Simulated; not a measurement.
# Mo (P6/mmm): band structure, by script

Does Mo (P6/mmm) have a gap, and where are its band edges? Aim: a band structure, for Mo (P6/mmm), run from a script.

Program: an electronic-structure code, driven from Python. Level of theory: DFT LDA, plane waves, PAW. These are calculated values, not measurements.

## Step 1: The structure

The structure is hexagonal, space group P6/mmm (No. 191). Conventional cell: a = 2.736 Å, b = 2.736 Å, c = 2.555 Å, α = 90.00°, β = 90.00°, γ = 120.00°. Mo (site symmetry 6/mmm) is surrounded by 8 Mo at 2.56 to 2.74 Å.

The script holds or builds the structure itself.

## Step 2: The code

bands_mo.py

```python
"""Band structure of Mo."""

import dft as az
import numpy as np
from pymatgen.core import Lattice, Structure
from pymatgen.io.ase import AseAtomsAdaptor

pmg_structure = Structure(
    Lattice([[2.73551, 0.0, 0.0], [-1.367755, 2.369021, 0.0], [0.0, 0.0, 2.555181]]),
    ["Mo"],
    [
        [0.0, 0.0, 0.5],
    ],
)
cell = az.Crystal.from_ase(AseAtomsAdaptor.get_atoms(pmg_structure))

# high-symmetry points in fractions of the reciprocal vectors
path = [
    ("G", (0.0, 0.0, 0.0)),
    ("M", (0.5, 0.0, 0.0)),
    ("K", (0.33333, 0.33333, 0.0)),
    ("G", (0.0, 0.0, 0.0)),
    ("A", (0.0, 0.0, 0.5)),
    ("L", (0.5, 0.0, 0.5)),
    ("H", (0.33333, 0.33333, 0.5)),
]
model = (
    cell.calculation()
    .functional("lda")
    .pseudopotentials("paw")
    .kpoints(11, 11, 11)
    .occupations("fermi_dirac")
    .band_structure([point for _, point in path], intervals=10)
    .scf(extra_bands=6)
    .band_table()
    .stress()
)
outcome = model.run(threads=1, pin="off")
r = outcome.report

n_atoms = len(r["lattice"]["sites"])
print("F =", round(r["free_energy_ev"], 4), "eV for", n_atoms, "atoms")
print("E(sigma -> 0) =", round(r["energy_sigma0_ev"], 4), "eV, TS =", round(r["entropy_ts_ev"], 5), "eV")
print("closed by", r["closed_by"], "after", r["n_iterations"], "iterations")

edges = r.get("band_edges_ev")
if edges:
    print(f"band edges on the mesh: {edges[0]:.3f} and {edges[1]:.3f} eV, gap {edges[1] - edges[0]:.3f} eV")
else:
    print("no band edges reported (a metal, or a gap too narrow for this smearing); Fermi level", round(r["fermi_energy_ev"], 3), "eV")

# the stress is positive in compression
stress = np.array(r["stress_gpa"])
print(f"pressure {np.trace(stress) / 3:.3f} GPa")
print("stress tensor, GPa, positive in compression")
print(np.round(stress, 3) + 0.0)

bands = outcome.band_structure()
fermi = bands.fermi_energy_ev
print(f"zero of the bands: {fermi:.3f} eV, the Fermi level found on the SCF mesh")
for spin, channel in enumerate(bands.channels):
    levels = channel.eigenvalues_ev - fermi
    crossing = [b for b in range(levels.shape[1]) if levels[:, b].min() < 0 < levels[:, b].max()]
    print(f"channel {spin}: bands that cross the Fermi level on this path:", [b + 1 for b in crossing] or "none")
    shown = crossing or sorted(np.argsort(np.abs(levels).min(axis=0))[:2])
    for k, row in zip(bands.kpoints_frac, levels[:, shown]):
        print(f"{k[0]:7.3f} {k[1]:7.3f} {k[2]:7.3f}  ", " ".join(f"{e:8.3f}" for e in row))
```

## Step 3: Launch

Run with:

```
> python bands_mo.py
```

Output:

```text
DeckWarning: basis.ecutwfc = 420 eV, auto-derived from the records' recommended cutoffs: set by Mo (normal level)
F = -4841.9657 eV for 1 atoms
E(sigma -> 0) = -4841.9517 eV, TS = 0.02798 eV
closed by deck_thresholds after 6 iterations
no band edges reported (a metal, or a gap too narrow for this smearing); Fermi level 19.376 eV
pressure -8.841 GPa
stress tensor, GPa, positive in compression
[[ -4.605   0.      0.   ]
 [  0.     -4.605   0.   ]
 [  0.      0.    -17.313]]
zero of the bands: 19.376 eV, the Fermi level found on the SCF mesh
channel 0: bands that cross the Fermi level on this path: [7, 8]
  0.000   0.000   0.000     -0.965   -0.965
  0.050   0.000   0.000     -1.064   -0.874
  0.100   0.000   0.000     -1.325   -0.604
  0.150  -0.000   0.000     -1.652   -0.166
  0.200   0.000   0.000     -1.883    0.426
  0.250   0.000   0.000     -1.790    1.146
  0.300  -0.000   0.000     -1.286    1.783
  0.350   0.000   0.000     -0.543    1.411
  0.400   0.000   0.000      0.224    1.132
  0.450  -0.000   0.000      0.810    0.960
  0.500   0.000   0.000      0.902    1.033
  0.483   0.033   0.000      0.912    0.952
  0.467   0.067   0.000      0.732    0.941
  0.450   0.100   0.000      0.420    0.990
  0.433   0.133   0.000      0.057    1.057
  0.417   0.167   0.000     -0.327    1.143
  0.400   0.200   0.000     -0.712    1.245
  0.383   0.233   0.000     -1.087    1.362
[...]
  0.300   0.300   0.000     -1.708    1.535
  0.267   0.267   0.000     -1.769    1.418
  0.233   0.233   0.000     -2.134    1.460
  0.200   0.200   0.000     -2.624    1.662
  0.167   0.167   0.000     -2.710    2.011
  0.133   0.133   0.000     -2.347    1.054
  0.100   0.100   0.000     -1.897    0.160
  0.067   0.067   0.000     -1.443   -0.472
  0.033   0.033   0.000     -1.096   -0.843
  0.000   0.000   0.000     -0.965   -0.965
  0.000   0.000   0.050     -0.947   -0.947
  0.000   0.000   0.100     -0.893   -0.893
  0.000   0.000   0.150     -0.809   -0.809
  0.000   0.000   0.200     -0.701   -0.701
  0.000   0.000   0.250     -0.577   -0.577
  0.000   0.000   0.300     -0.449   -0.449
  0.000   0.000   0.350     -0.331   -0.331
  0.000   0.000   0.400     -0.234   -0.234
  0.000   0.000   0.450     -0.170   -0.037
  0.000   0.000   0.500     -0.148    0.021
  0.050   0.000   0.500     -0.222   -0.060
  0.100   0.000   0.500     -0.411    0.199
  0.150  -0.000   0.500     -0.600    0.431
  0.200   0.000   0.500     -0.523    0.245
  0.250   0.000   0.500      0.047    0.103
  0.300  -0.000   0.500     -0.142    1.156
  0.350   0.000   0.500     -0.307    2.426
  0.400   0.000   0.500     -0.433    3.793
  0.450  -0.000   0.500     -0.512    4.544
  0.500   0.000   0.500     -0.539    4.722
  0.483   0.033   0.500     -0.618    4.508
  0.467   0.067   0.500     -0.840    4.020
  0.450   0.100   0.500     -1.168    3.439
  0.433   0.133   0.500     -1.560    2.842
  0.417   0.167   0.500     -1.981    2.258
  0.400   0.200   0.500     -1.962    1.701
  0.383   0.233   0.500     -1.497    1.178
  0.367   0.267   0.500     -1.018    0.695
  0.350   0.300   0.500     -0.554    0.254
  0.333   0.333   0.500     -0.142   -0.142
```

(Warnings from the package without file and line.)

Wall time 2.2 s (1 thread of Arm Neoverse V2, shared host); peak memory 0.39 GiB.

## Step 4: Size and end state of the run

From the engine's report, whether the script printed it or not:

```csv
item,value
SCF cycles in all,6
k-points solved,96
plane waves,327
bands,13
valence electrons,14
free energy (eV),-4841.96569
Fermi level (eV),19.376
"lowest empty less highest filled level on the mesh, by band count (eV)",-1.813
pressure (GPa; positive when compressed),-8.84
```

## Step 5: Band structure

The run's results hold a band table, bands.tsv.

From bands.tsv, the levels nearest the Fermi level at the path's corners, in eV from the Fermi level:

```tsv
point	band 4	band 5	band 6	band 7	band 8	band 9	band 10	band 11
Γ	-34.22	-6.85	-4.37	-0.96	-0.96	4.04	4.04	12.91
M	-34.06	-4.98	-3.19	0.90	1.03	3.37	4.37	10.07
K	-34.04	-2.97	-2.07	-2.07	1.79	1.79	8.34	8.36
Γ	-34.22	-6.85	-4.37	-0.96	-0.96	4.04	4.04	12.91
A	-34.11	-3.80	-0.15	-0.15	0.02	0.72	0.72	9.99
L	-34.41	-5.38	-3.46	-0.54	4.72	6.00	6.37	7.16
H	-35.02	-3.86	-3.86	-0.14	-0.14	5.21	10.60	14.80
```

## Step 6: Outcome

| quantity | value |
| --- | --- |
| free energy | -4841.9657 eV |
| pressure | -8.84 GPa |
| bands on the path | cross the Fermi level |

**Reading.** The path shows bands through the Fermi level: a metal at this level of theory. The pressure of -8.8 GPa means that the cell would shrink if relaxed at this level. For a metal this k-point mesh is coarse: on a finer one energies can move by several to tens of meV an atom and pressures by half a GPa or more, differences at one mesh by less. Only differences from the Fermi energy are physical; the zero of the scale is a convention. At these settings the cell as given stands under about -9 GPa, so it isn't at this functional's equilibrium volume. This isn't the structure that Mo takes at ambient conditions. Levels are Kohn-Sham eigenvalues on this mesh, without spin-orbit coupling. 
